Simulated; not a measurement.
# AlGe+ (singlet): one geometry, many settings at distance Ge1–Al2 = 3.391 Å

What do other methods and options give for AlGe+ (singlet) at this geometry, and how long do they take?

The runs use an electronic-structure code, Gaussian basis; the settings change from run to run.

30 further runs of the same task are left out: 27 that didn't finish, 3 set aside as unsound or not needed.

### 1 What is computed

The geometry derives from a PBE0/def2-TZVP stationary point (not a proven minimum). One bond is set to the value named and the two fragments are kept rigid. No spin-orbit coupling is included. The filled d shell of Ge may be among the frozen orbitals whatever the setting's name suggests; the logs give the count.

2 atoms, charge 1, spin multiplicity 1.

Atoms are counted from 1 here; the program's logs count them from 0.

No contacts short enough for the rule that draws bonds.

Coordinates:

```
Ge    0.00000    0.00000    0.00000
Al    0.00000    0.00000    3.39100
```

### 2 HF/cc-pVTZ

in.yaml

```yaml
crystal:
  periodic: [false, false, false]
  atoms:
    - {symbol: Ge, position_ang: [0.000000, 0.000000, 0.000000]}
    - {symbol: Al, position_ang: [0.000000, 0.000000, 3.391000]}
basis:
  gaussian: {orbitals: cc-pVTZ}
total_charge: 1
magnetization: {spin_polarized: false}
hamiltonian: {xc: hf}
scf: {lower_state_search: light}
output: {orbitals: {seedname: orbitals}}
```

Run with:

```
dft run in.yaml --threads 1 --pin off --events-out ev --progress --plain --max-ram 2393MiB
```

What it wrote:

```text
Functional definition: HF
  name "HF"
  cite "Fock, Z. Phys. 61, 126 (1930) doi:10.1007/BF01340294"
  parent pbe
  exchange = exact_x
  correlation = 0
809 factors; their error is unknown
mean field evaluation 1: about -63048.1956 eV, gradient 6.5e0 eV
mean field evaluation 2: about -63048.3450 eV, gradient 2.7e0 eV
mean field evaluation 4: about -63048.3681 eV, gradient 1.7e-1 eV
mean field evaluation 8: about -63049.3155 eV, gradient 1.1e-1 eV
mean field evaluation 16: about -63049.3156 eV, gradient 5.2e-5 eV
mean field evaluation 32: about -63048.1760 eV, gradient 1.7e-1 eV
mean field -63049.31555196 eV, -2317.0196101736 hartree, gradient 5.2e-5 eV, S^2 0.000000; 0 other end points of the search recorded, 0 dependent functions left out
reference -63049.31555196 eV, -2317.0196101736 hartree; 22, 22 occupied and 55, 55 virtual orbitals, 809 factors
Total energy: -63049.31555196 eV, -2317.0196101736 hartree
```

It took 7 s on 1 thread of Intel Xeon at 2.50GHz, shared host.

### 3 MRCISD+Q(relaxed)(2,4)/6-31G

in.yaml

```yaml
crystal:
  periodic: [false, false, false]
  atoms:
    - {symbol: Ge, position_ang: [0.000000, 0.000000, 0.000000]}
    - {symbol: Al, position_ang: [0.000000, 0.000000, 3.391000]}
basis:
  gaussian: {orbitals: 6-31G}
total_charge: 1
correlation: {method: fic_mrcisd_q_relaxed, electrons: outside_noble_gas, active_space: {window: {electrons: 2, orbitals: 4}}}
```

Launched as before.

What it wrote (excerpt; [...] marks lines left out):

```text
Functional definition: HF
  name "HF"
  cite "Fock, Z. Phys. 61, 126 (1930) doi:10.1007/BF01340294"
  parent pbe
[...]
388 factors; integrals over basis functions are off by at most 5.2e-4 eV
[...]
mean field -63038.49609318 eV, -2316.6220023970 hartree, gradient 5.9e-7 eV, S^2 0.000000; 9 other end points of the search recorded, 0 dependent functions left out; unrestricted orbitals would lower it
reference -63038.49609318 eV, -2316.6220023970 hartree; 22, 22 occupied and 20, 20 virtual orbitals, 388 factors
state -63039.16200246 eV, -2316.6464741116 hartree
contracted CI cycle   1: correlation 0.00000000 eV, 0.0000000000 hartree, residual 5.84e0 eV
contracted CI cycle   2: correlation -1.31054786 eV, -0.0481617454 hartree, residual 2.27e0 eV
contracted CI cycle   3: correlation -1.42607466 eV, -0.0524072773 hartree, residual 8.10e-1 eV
contracted CI cycle   4: correlation -1.44746003 eV, -0.0531931749 hartree, residual 5.25e-1 eV
[...]
contracted CI cycle   5: correlation -1.71382724 eV, -0.0629819894 hartree, residual 7.42e-2 eV
contracted CI cycle   6: correlation -1.71413378 eV, -0.0629932545 hartree, residual 5.52e-2 eV
contracted CI cycle   7: correlation -1.71422852 eV, -0.0629967363 hartree, residual 2.02e-2 eV
contracted CI cycle   8: correlation -1.71424694 eV, -0.0629974132 hartree, residual 1.10e-2 eV
contracted CI cycle   9: correlation -1.71425246 eV, -0.0629976160 hartree, residual 5.74e-3 eV
contracted CI cycle  10: correlation -1.71425396 eV, -0.0629976709 hartree, residual 2.94e-3 eV
contracted CI cycle  11: correlation -1.71425426 eV, -0.0629976819 hartree, residual 1.11e-3 eV
state -63038.92842519 eV, -2316.6378903054 hartree; corrected -63040.79427396 eV, -2316.7064589831 hartree
state -63038.92842519 eV, -2316.6378903054 hartree; corrected -63040.79427396 eV, -2316.7064589831 hartree
WARN: the results are in doubt because another end's mean lies 0.234 eV lower, and its corrected mean 0.008 eV higher
Total energy: -63040.79427396 eV, -2316.7064589831 hartree
In doubt: another end's mean lies 0.234 eV lower, and its corrected mean 0.008 eV higher
```

It took 21 s on 1 thread of Intel Xeon at 2.50GHz, shared host.

From the report: 6 determinants; active occupations 1.83, 0.06, 0.06, 0.05. Mind the lines of doubt at the end of the log.

### 4 CCSDT(Q)/B on RHF/cc-pVDZ

in.yaml

```yaml
crystal:
  periodic: [false, false, false]
  atoms:
    - {symbol: Ge, position_ang: [0.000000, 0.000000, 0.000000]}
    - {symbol: Al, position_ang: [0.000000, 0.000000, 3.391000]}
basis:
  gaussian: {orbitals: cc-pVDZ}
total_charge: 1
magnetization: {spin_polarized: false}
correlation: {method: ccsdt_q_b, electrons: valence}
accuracy: high
scf: {lower_state_search: full}
```

The command is unchanged.

What it wrote (excerpt; [...] marks lines left out):

```text
Functional definition: HF
  name "HF"
  cite "Fock, Z. Phys. 61, 126 (1930) doi:10.1007/BF01340294"
  parent pbe
[...]
826 factors; integrals over basis functions are off by at most 4.4e-9 eV
[...]
mean field -63047.26072250 eV, -2316.9440965837 hartree, gradient 9.7e-8 eV, S^2 0.000000; 7 other end points of the search recorded, 0 dependent functions left out; unrestricted orbitals would lower it
determinant -63047.26072250 eV, -2316.9440965837 hartree, with singles and doubles -63050.84105053 eV, -2317.0756712120 hartree
determinant -63046.07075505 eV, -2316.9003660864 hartree, with singles and doubles -63049.77091782 eV, -2317.0363445602 hartree
14 core orbitals not correlated: weight in the atoms' cores, before any rotation towards them, 1.000 or more for the frozen orbitals, at most 0.000 for the correlated occupied ones
reference -63047.26072250 eV, -2316.9440965837 hartree; 8, 8 occupied and 23, 23 virtual orbitals, 826 factors
second order -2.62434714 eV of doubles, -0.00000000 eV of singles
cycle   1  -3.20116579 eV  change   -5.8e-1 eV  update   9.5e-2
[...]
cycle  36  -3.71006604 eV  change   -1.0e-9 eV  update   1.3e-9
perturbative correction -0.00992881 eV, -0.0003648770 hartree
Total energy: -63050.98071735 eV, -2317.0808038728 hartree
```

Run time: 55 s. Hardware: 1 thread of Intel Xeon at 2.50GHz, shared host; peak memory 0.31 GiB.

From the report: correlation -3.7200 eV; T1 0.012; largest double amplitude 0.15.

### 5 CCSDT/aug-cc-pVDZ

in.yaml

```yaml
crystal:
  periodic: [false, false, false]
  atoms:
    - {symbol: Ge, position_ang: [0.000000, 0.000000, 0.000000]}
    - {symbol: Al, position_ang: [0.000000, 0.000000, 3.391000]}
basis:
  gaussian: {orbitals: aug-cc-pVDZ}
total_charge: 1
magnetization: {spin_polarized: false}
hamiltonian: {xc: {name: B3LYP}}
correlation: {method: ccsdt, electrons: outside_noble_gas}
```

The command is unchanged.

What it wrote (excerpt; [...] marks lines left out):

```text
Functional definition: B3LYP
  name "B3LYP"
  cite "Stephens, Devlin, Chabalowski & Frisch, J. Phys. Chem. 98, 11623 (1994) doi:10.1021/j100096a001"
  cite "Becke, Phys. Rev. A 38, 3098 (1988) doi:10.1103/PhysRevA.38.3098"
  cite "Lee, Yang & Parr, Phys. Rev. B 37, 785 (1988) doi:10.1103/PhysRevB.37.785"
  cite "Vosko, Wilk & Nusair, Can. J. Phys. 58, 1200 (1980) doi:10.1139/p80-159"
[...]
1116 factors; integrals over basis functions are off by at most 1.9e-7 eV
[...]
mean field -63106.41222294 eV, -2319.1178741306 hartree, gradient 4.4e-6 eV, S^2 0.000000; 6 other end points of the search recorded, 0 dependent functions left out; unrestricted orbitals would lower it
unrestricted determinant -63048.02063397 eV, -2316.9720228150 hartree, S^2 1.0672
19 core orbitals not correlated: weight in the atoms' cores, before any rotation towards them, 1.000 or more for the frozen orbitals, at most 0.000 for the correlated occupied ones
reference -63046.93826022 eV, -2316.9322463134 hartree; 3, 3 occupied and 41, 41 virtual orbitals, 1116 factors
second order -2.37809036 eV of doubles, -0.13532671 eV of singles
cycle   1  -3.06735941 eV  change   -5.6e-1 eV  update   9.1e-2
[...]
cycle  21  -3.51967649 eV  change    7.2e-8 eV  update   2.8e-7
Total energy: -63050.45793671 eV, -2317.0615920386 hartree
```

It took 40 s on 1 thread of Intel Xeon at 2.50GHz, shared host.

From the report: correlation -3.5197 eV; T1 0.020; largest double amplitude 0.15. The orbitals are Kohn-Sham ones, so correlation energy and T1 don't compare with those on Hartree-Fock orbitals.

### 6 BCCD on RHF/def2-TZVP

in.yaml

```yaml
crystal:
  periodic: [false, false, false]
  atoms:
    - {symbol: Ge, position_ang: [0.000000, 0.000000, 0.000000]}
    - {symbol: Al, position_ang: [0.000000, 0.000000, 3.391000]}
basis:
  gaussian: {orbitals: def2-TZVP}
total_charge: 1
magnetization: {spin_polarized: false}
correlation: {method: bccd, electrons: outside_noble_gas}
```

The command is unchanged.

What it wrote (excerpt; [...] marks lines left out):

```text
Functional definition: HF
  name "HF"
  cite "Fock, Z. Phys. 61, 126 (1930) doi:10.1007/BF01340294"
  parent pbe
[...]
550 factors; integrals over basis functions are off by at most 9.3e-4 eV
[...]
mean field -63048.12338240 eV, -2316.9757987503 hartree, gradient 2.4e-6 eV, S^2 0.000000; 7 other end points of the search recorded, 0 dependent functions left out; unrestricted orbitals would lower it
determinant -63048.12338240 eV, -2316.9757987503 hartree, with singles and doubles -63051.75520113 eV, -2317.1092656269 hartree
determinant -63046.96504471 eV, -2316.9332306255 hartree, with singles and doubles -63050.67909630 eV, -2317.0697195038 hartree
19 core orbitals not correlated: weight in the atoms' cores, before any rotation towards them, 1.000 or more for the frozen orbitals, at most 0.000 for the correlated occupied ones
reference -63048.12338240 eV, -2316.9757987503 hartree; 3, 3 occupied and 63, 63 virtual orbitals, 550 factors
second order -2.65055326 eV of doubles, -0.00000000 eV of singles
cycle   1  -3.51801259 eV  change   -1.2e-1 eV  update   2.7e-2
[...]
cycle  14  -3.54011016 eV  change    4.8e-6 eV  update   5.4e-6
Total energy: -63051.66349256 eV, -2317.1058953991 hartree
```

Wall time 26 s (1 thread of Intel Xeon at 2.50GHz, shared host).

From the report: correlation -3.5401 eV; largest double amplitude 0.12.

### 7 The runs in one table

 † marks a result that the program doubts.

```tsv
level	correlated	functions	energy (eV)	time
HF/cc-pVTZ		77	-63049.3156	7 s
MRCISD+Q(relaxed)(2,4)/6-31G †	outside noble gas	42	-63040.7943	21 s
CCSDT(Q)/B on RHF/cc-pVDZ	valence	45	-63050.9807	55 s
CCSDT/aug-cc-pVDZ (on B3LYP orbitals)	outside noble gas	63	-63050.4579	40 s
BCCD on RHF/def2-TZVP	outside noble gas	85	-63051.6635	26 s
```

### 8 Outcome

| quantity | value |
| --- | --- |
| runs | 5 |
| quickest | HF/cc-pVTZ, 7 s |
| slowest | CCSDT(Q)/B on RHF/cc-pVDZ, 55 s |

What this shows: Total energies in different bases, with other cores or another treatment of relativity can't be set against each other. CCSDT(Q)/B on RHF/cc-pVDZ took 8 times as long as HF/cc-pVTZ; the jobs differ in more than the method.
